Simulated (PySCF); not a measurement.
# Be2: changing the method

Starting from one script, swap the method and compare what comes out for Be2.

The runs use PySCF 2.14.0; each script names its method and basis.

## Step 1: Starting geometry

Be2: 2 atoms, charge 0, spin multiplicity 1.

No contacts short enough for the rule that draws bonds.

## Step 2: Base script

Input file input.py:

```python
from pyscf import gto, scf, mcscf, mrpt

mol = gto.M(
    atom='Be 0 0 0; Be 0 0 2.208',
    basis='sto-3g',
    charge=0,
    spin=0,
    verbose=4,
)
mf = scf.RHF(mol)
mf.kernel()
mc = mcscf.CASSCF(mf, 4, 2)
mc.kernel()
mc.analyze()
mrpt.NEVPT(mc).kernel()
mf.dip_moment()
print('orbital energies (hartree):', mf.mo_energy[..., max(0, mol.nelec[1]-3):mol.nelec[0]+3].round(4))
```

On the command line:

```console
OMP_NUM_THREADS=1 python input.py
```

What it wrote:

```text
PySCF version 2.14.0

[INPUT] verbose = 4
[INPUT] num. atoms = 2
[INPUT] num. electrons = 8
[INPUT] charge = 0
[INPUT] spin (= nelec alpha-beta = 2S) = 0
[INPUT] symmetry False subgroup None
[INPUT] Mole.unit = angstrom
[INPUT] Symbol           X                Y                Z      unit          X                Y                Z       unit  Magmom
[INPUT]  1 Be     0.000000000000   0.000000000000   0.000000000000 AA    0.000000000000   0.000000000000   0.000000000000 Bohr   0.0
[INPUT]  2 Be     0.000000000000   0.000000000000   2.208000000000 AA    0.000000000000   0.000000000000   4.172515283040 Bohr   0.0

nuclear repulsion = 3.83461747043478
number of shells = 6
number of NR pGTOs = 30
number of NR cGTOs = 10
basis = sto-3g
ecp = {}

******** <class 'pyscf.scf.hf.RHF'> ********
method = RHF
initial guess = minao
damping factor = 0
level_shift factor = 0
DIIS = <class 'pyscf.scf.diis.CDIIS'>
diis_start_cycle = 1
diis_space = 8
diis_damp = 0
SCF conv_tol = 1e-09
SCF conv_tol_grad = None
SCF max_cycles = 50
direct_scf = True
direct_scf_tol = 1e-13
Set gradient conv threshold to 3.16228e-05
Initial guess from minao.
init E= -28.8676388180145
  HOMO = -0.123050595909825  LUMO = 0.128975463882242  gap/eV = 6.85798
cycle= 1 E= -28.6856566529167  delta_E= 0.182  |g|= 0.0544  |ddm|= 1.33
  HOMO = -0.1772079796815  LUMO = 0.133413330021189  gap/eV = 8.45244
cycle= 2 E= -28.689440420387  delta_E= -0.00378  |g|= 0.0213  |ddm|= 0.14
  HOMO = -0.169006179383451  LUMO = 0.13599165383693  gap/eV = 8.29941
cycle= 3 E= -28.69012169613  delta_E= -0.000681  |g|= 0.00559  |ddm|= 0.0869
  HOMO = -0.167220190340632  LUMO = 0.134798736127208  gap/eV = 8.21835
cycle= 4 E= -28.6901673330167  delta_E= -4.56e-05  |g|= 0.000563  |ddm|= 0.0333
  HOMO = -0.167227591833821  LUMO = 0.134566235720239  gap/eV = 8.21223
cycle= 5 E= -28.6901675943562  delta_E= -2.61e-07  |g|= 3.91e-06  |ddm|= 0.00324
  HOMO = -0.167231091045985  LUMO = 0.134564074703577  gap/eV = 8.21226
cycle= 6 E= -28.6901675943586  delta_E= -2.39e-12  |g|= 1.16e-07  |ddm|= 2.56e-06
  HOMO = -0.167230868391944  LUMO = 0.134564121735494  gap/eV = 8.21226
Extra cycle  E= -28.6901675943586  delta_E= -7.11e-15  |g|= 4.63e-08  |ddm|= 4.51e-07
converged SCF energy = -28.6901675943586

******** <class 'pyscf.mcscf.mc1step.CASSCF'> ********
CAS (1e+1e, 4o), ncore = 3, nvir = 3
max_cycle_macro = 50
max_cycle_micro = 4
conv_tol = 1e-07
conv_tol_grad = None
orbital rotation max_stepsize = 0.02
orbital rotation threshold for CI restart = 0.01
augmented hessian ah_max_cycle = 30
augmented hessian ah_conv_tol = 1e-12
augmented hessian ah_linear dependence = 1e-14
augmented hessian ah_level shift = 1e-08
augmented hessian ah_start_tol = 2.5
augmented hessian ah_start_cycle = 3
augmented hessian ah_grad_trust_region = 3
kf_trust_region = 3
kf_interval = 4
ci_response_space = 4
ci_grad_trust_region = 3
with_dep4 0
natorb = False
canonicalization = True
sorting_mo_energy = False
ao2mo_level = 2
internal_rotation = False
******** <class 'pyscf.fci.direct_spin1.FCISolver'> ********
max. cycles = 50
conv_tol = 1e-08
davidson only = False
linear dependence = 1e-12
level shift = 0.001
max iter space = 12
nroots = 1
pspace_size = 400
spin = None
CASCI E = -28.7367032465117  S^2 = 0.0000000
Set conv_tol_grad to 0.000316228
macro iter   1 (  9 JK    2 micro), CASSCF E = -28.7458204894365  dE = -9.11724292e-03  S^2 = 0.0000000
               |grad[o]|=0.0624  |grad[c]|=0.0107  |ddm|=0.194  |maxRot[o]|=0.114
macro iter   2 (  3 JK    1 micro), CASSCF E = -28.7458776399467  dE = -5.71505101e-05  S^2 = 0.0000000
               |grad[o]|=0.00485  |grad[c]|=0.0018  |ddm|=0.0128  |maxRot[o]|=0.00843
macro iter   3 (  3 JK    1 micro), CASSCF E = -28.7458810946430  dE = -3.45469627e-06  S^2 = 0.0000000
               |grad[o]|=0.00121  |grad[c]|=0.000444  |ddm|=0.00317  |maxRot[o]|=0.0019
macro iter   4 (  3 JK    1 micro), CASSCF E = -28.7458813073023  dE = -2.12659383e-07  S^2 = 0.0000000
               |grad[o]|=0.000299  |grad[c]|=0.00011  |ddm|=0.000791  |maxRot[o]|=0.000468
macro iter   5 (  2 JK    1 micro), CASSCF E = -28.7458813203299  dE = -1.30275595e-08  S^2 = 0.0000000
               |grad[o]|=6.8e-05  |grad[c]|=3.49e-05  |ddm|=0.00025  |maxRot[o]|=0.000106
1-step CASSCF converged in   5 macro ( 20 JK   6 micro) steps
CASSCF canonicalization
Density matrix diagonal elements [1.5770272  0.39638641 0.0132932  0.0132932 ]
CASSCF energy = -28.7458813203299
CASCI E = -28.7458813203299  E(CI) = -0.678427926479802  S^2 = 0.0000000
Natural occ [1.5770272  0.39638641 0.0132932  0.0132932 ]
Natural orbital (expansion on meta-Lowdin AOs) in CAS space
               #1        #2        #3        #4
0 Be 1s         -0.00463  -0.00187  -0.00000  -0.00000
0 Be 2s          0.67974   0.22119   0.00000  -0.00000
0 Be 2px         0.00000   0.00000  -0.42359   0.56619
0 Be 2py        -0.00000   0.00000   0.56619   0.42359
0 Be 2pz        -0.19476  -0.67162  -0.00000   0.00000
1 Be 1s          0.00463  -0.00187   0.00000   0.00000
1 Be 2s         -0.67974   0.22119  -0.00000  -0.00000
1 Be 2px        -0.00000   0.00000  -0.42359   0.56619
1 Be 2py        -0.00000   0.00000   0.56619   0.42359
1 Be 2pz        -0.19476   0.67162   0.00000  -0.00000
<mo_coeff-mcscf|mo_coeff-hf>  1      1        0.99999774
<mo_coeff-mcscf|mo_coeff-hf>  2      2        0.99999965
<mo_coeff-mcscf|mo_coeff-hf>  3      3        0.99214826
<mo_coeff-mcscf|mo_coeff-hf>  4      4        0.99609377
<mo_coeff-mcscf|mo_coeff-hf>  5      5        0.99214835
<mo_coeff-mcscf|mo_coeff-hf>  6      6        1.00000000
<mo_coeff-mcscf|mo_coeff-hf>  7      7        1.00000000
<mo_coeff-mcscf|mo_coeff-hf>  8      8       -0.68617733
<mo_coeff-mcscf|mo_coeff-hf>  8      9        0.72743431
<mo_coeff-mcscf|mo_coeff-hf>  9      8        0.72743431
<mo_coeff-mcscf|mo_coeff-hf>  9      9        0.68617733
<mo_coeff-mcscf|mo_coeff-hf>  10     10       0.99609573
** Largest CI components **
  [alpha occ-orbitals] [beta occ-orbitals]            CI coefficient
  [0]                  [0]                             0.887982883180
  [1]                  [1]                            -0.445188952743
 ** Mulliken pop on meta-lowdin orthogonal AOs  **
 ** Mulliken pop  **
pop of  0 Be 1s           1.99989
pop of  0 Be 2s           1.65029
pop of  0 Be 2px          0.00665
pop of  0 Be 2py          0.00665
pop of  0 Be 2pz          0.33653
pop of  1 Be 1s           1.99989
pop of  1 Be 2s           1.65029
pop of  1 Be 2px          0.00665
pop of  1 Be 2py          0.00665
pop of  1 Be 2pz          0.33653
 ** Mulliken atomic charges  **
charge of    0Be =      0.00000
charge of    1Be =     -0.00000
Mulliken spin population analysis on meta-Lowdin AOs:
 ** Mulliken pop on meta-lowdin orthogonal AOs  **
 ** Mulliken pop  **
pop of  0 Be 1s           0.00000
pop of  0 Be 2s           0.00000
pop of  0 Be 2px         -0.00000
pop of  0 Be 2py         -0.00000
pop of  0 Be 2pz         -0.00000
pop of  1 Be 1s           0.00000
pop of  1 Be 2s          -0.00000
pop of  1 Be 2px         -0.00000
pop of  1 Be 2py         -0.00000
pop of  1 Be 2pz          0.00000
 ** Mulliken atomic charges  **
charge of    0Be =      4.00000
charge of    1Be =      4.00000
spop of 0 Be 1s         0.00000
spop of 0 Be 2s         0.00000
spop of 0 Be 2px       -0.00000
spop of 0 Be 2py       -0.00000
spop of 0 Be 2pz       -0.00000
spop of 1 Be 1s         0.00000
spop of 1 Be 2s        -0.00000
spop of 1 Be 2px       -0.00000
spop of 1 Be 2py       -0.00000
spop of 1 Be 2pz        0.00000
Mulliken atomic spins:
spin of  0Be =      0.00000
spin of  1Be =      0.00000

******** <class 'pyscf.mrpt.nevpt2.NEVPT'> ********
NEVPT2 (1e+1e, 4o), ncore = 3, nvir = 3
root = 0
Natural occ [1.5770272  0.39638641 0.0132932  0.0132932 ]
Natural orbital (expansion on meta-Lowdin AOs) in CAS space
               #1        #2        #3        #4
0 Be 1s         -0.00463  -0.00187  -0.00000  -0.00000
0 Be 2s          0.67974   0.22119   0.00000  -0.00000
0 Be 2px         0.00000   0.00000  -0.42359   0.56619
0 Be 2py        -0.00000   0.00000   0.56619   0.42359
0 Be 2pz        -0.19476  -0.67162  -0.00000   0.00000
1 Be 1s          0.00463  -0.00187   0.00000   0.00000
1 Be 2s         -0.67974   0.22119  -0.00000  -0.00000
1 Be 2px        -0.00000   0.00000  -0.42359   0.56619
1 Be 2py        -0.00000   0.00000   0.56619   0.42359
1 Be 2pz        -0.19476   0.67162   0.00000  -0.00000
<CAS-nat-orb|mo-hf>  4      4        0.99609377
<CAS-nat-orb|mo-hf>  5      5        0.99214835
<CAS-nat-orb|mo-hf>  6      6        0.97913420
<CAS-nat-orb|mo-hf>  7      7        0.97913420
Sr    (-1)',   E = 0.00000000000169
Si    (+1)',   E = -0.00021923600954
Sijrs (0)  ,   E = -0.00392213159478
Sijr  (+1) ,   E = -0.00067124443779
Srsi  (-1) ,   E = -0.00068116098448
Srs   (-2) ,   E = -0.00067249908322
Sij   (+2) ,   E = -0.00429522460768
Sir   (0)' ,   E = -0.01973057082136
Nevpt2 Energy = -0.030192067537154
Dipole moment(X, Y, Z, Debye): -0.00000,  0.00000,  0.00000
orbital energies (hartree): [-4.4952 -0.3571 -0.1672  0.1346  0.1561  0.1561]
```

Run time: 0.89 s. Hardware: 1 thread of Arm Neoverse V1, shared host; peak memory 0.12 GiB.

In short: E(SCF) = -28.690168 Eh, 6 cycles, E(CAS) − E(SCF) = -0.05571 Eh, NEVPT2 = -0.03019 Eh, μ = 0.00 D (of the SCF density).

The bond length is a typed value, not an optimised one.

Natural occupations of the active orbitals: 1.58, 0.40, 0.01, 0.01. 2 lie more than 0.1 from a whole number, so several configurations matter.

## Step 3: B3lyp (RKS)

Variant 1 changes functional: none (Hartree–Fock) → b3lyp; SCF type: RHF → RKS; step after the SCF: nevpt2 → analyze.

Input file input.py:

```python
from pyscf import gto, dft

mol = gto.M(
    atom='Be 0 0 0; Be 0 0 2.208',
    basis='sto-3g',
    charge=0,
    spin=0,
    verbose=4,
)
mf = dft.RKS(mol, xc='b3lyp')
mf.kernel()
mf.analyze()
print('orbital energies (hartree):', mf.mo_energy[..., max(0, mol.nelec[1]-3):mol.nelec[0]+3].round(4))
```

On the command line:

```console
OMP_NUM_THREADS=1 python input.py
```

What it wrote:

```text
[... 20 set-up lines left out, the same as in an earlier log ...]
******** <class 'pyscf.dft.rks.RKS'> ********
method = RKS
[... 12 set-up lines left out, the same as in an earlier log ...]
XC library pyscf.dft.libxc version 7.0.0
    S. Lehtola, C. Steigemann, M. J.T. Oliveira, and M. A.L. Marques.,  SoftwareX 7, 1–5 (2018)
XC functionals = b3lyp
    P. J. Stephens, F. J. Devlin, C. F. Chabalowski, and M. J. Frisch.,  J. Phys. Chem. 98, 11623 (1994)
radial grids:
    Treutler-Ahlrichs [JCP 102, 346 (1995); DOI:10.1063/1.469408] (M4) radial grids
[... 1 set-up line left out, the same as in an earlier log ...]
becke partition: Becke, JCP 88, 2547 (1988); DOI:10.1063/1.454033
pruning grids: <function nwchem_prune>
grids dens level: 3
symmetrized grids: False
atomic radii adjust function: <function treutler_atomic_radii_adjust>
small_rho_cutoff = 0
[... 2 set-up lines left out, the same as in an earlier log ...]
tot grids = 27448
init E= -29.0001703087761
  HOMO = -0.12129857370673  LUMO = -0.0283099213230593  gap/eV = 2.53035
cycle= 1 E= -28.9167668546199  delta_E= 0.0834  |g|= 0.0305  |ddm|= 1.48
  HOMO = -0.110448577445936  LUMO = -0.00674628249042897  gap/eV = 2.82188
cycle= 2 E= -28.9182954276244  delta_E= -0.00153  |g|= 0.0116  |ddm|= 0.154
  HOMO = -0.108717123864872  LUMO = -0.00326153903990012  gap/eV = 2.86959
cycle= 3 E= -28.9184035279055  delta_E= -0.000108  |g|= 0.00128  |ddm|= 0.0524
  HOMO = -0.108399321136919  LUMO = -0.00334502771521611  gap/eV = 2.85867
cycle= 4 E= -28.9184065646725  delta_E= -3.04e-06  |g|= 4.06e-05  |ddm|= 0.00911
  HOMO = -0.108394982518836  LUMO = -0.00335246773058556  gap/eV = 2.85835
cycle= 5 E= -28.9184065662685  delta_E= -1.6e-09  |g|= 9.86e-08  |ddm|= 0.000129
  HOMO = -0.108395172191953  LUMO = -0.00335249683013883  gap/eV = 2.85836
cycle= 6 E= -28.9184065662685  delta_E= 7.11e-15  |g|= 1.67e-09  |ddm|= 6.94e-07
  HOMO = -0.108395169826252  LUMO = -0.003352496658245  gap/eV = 2.85836
Extra cycle  E= -28.9184065662685  delta_E= -6.39e-14  |g|= 6.02e-10  |ddm|= 8.69e-09
converged SCF energy = -28.9184065662685
**** SCF Summaries ****
Total Energy =                         -28.918406566268526
Nuclear Repulsion Energy =               3.834617470434782
One-electron Energy =                  -46.047560191721480
Two-electron Energy =                   13.294536155018172
Two-electron Coulomb Energy =           19.029231274842498
DFT Exchange-Correlation Energy =       -5.734695119824327
HOMO-LUMO gap [eV] =                     2.858356728147331
**** MO energy ****
MO #1   energy= -3.84842057454421  occ= 2
MO #2   energy= -3.84760565839101  occ= 2
MO #3   energy= -0.249065064016257 occ= 2
MO #4   energy= -0.108395169826252 occ= 2
MO #5   energy= -0.003352496658245 occ= 0
MO #6   energy= -0.00160687173364699 occ= 0
MO #7   energy= -0.00160687173364676 occ= 0
MO #8   energy= 0.110894938300213  occ= 0
MO #9   energy= 0.110894938300213  occ= 0
MO #10  energy= 0.335566464330594  occ= 0
 ** Mulliken pop on meta-lowdin orthogonal AOs  **
 ** Mulliken pop  **
pop of  0 Be 1s           1.99970
pop of  0 Be 2s           1.87191
pop of  0 Be 2px          0.00000
pop of  0 Be 2py          0.00000
pop of  0 Be 2pz          0.12838
pop of  1 Be 1s           1.99970
pop of  1 Be 2s           1.87191
pop of  1 Be 2px          0.00000
pop of  1 Be 2py          0.00000
pop of  1 Be 2pz          0.12838
 ** Mulliken atomic charges  **
charge of    0Be =      0.00000
charge of    1Be =     -0.00000
Dipole moment(X, Y, Z, Debye):  0.00000,  0.00000, -0.00000
orbital energies (hartree): [-3.8476e+00 -2.4910e-01 -1.0840e-01 -3.4000e-03 -1.6000e-03 -1.6000e-03]
```

Wall time 0.93 s (1 thread of Arm Neoverse V1, shared host).

This run: E(SCF) = -28.918407 Eh, 6 cycles, μ = 0.00 D.

(Part 1 of 2 ends here.)
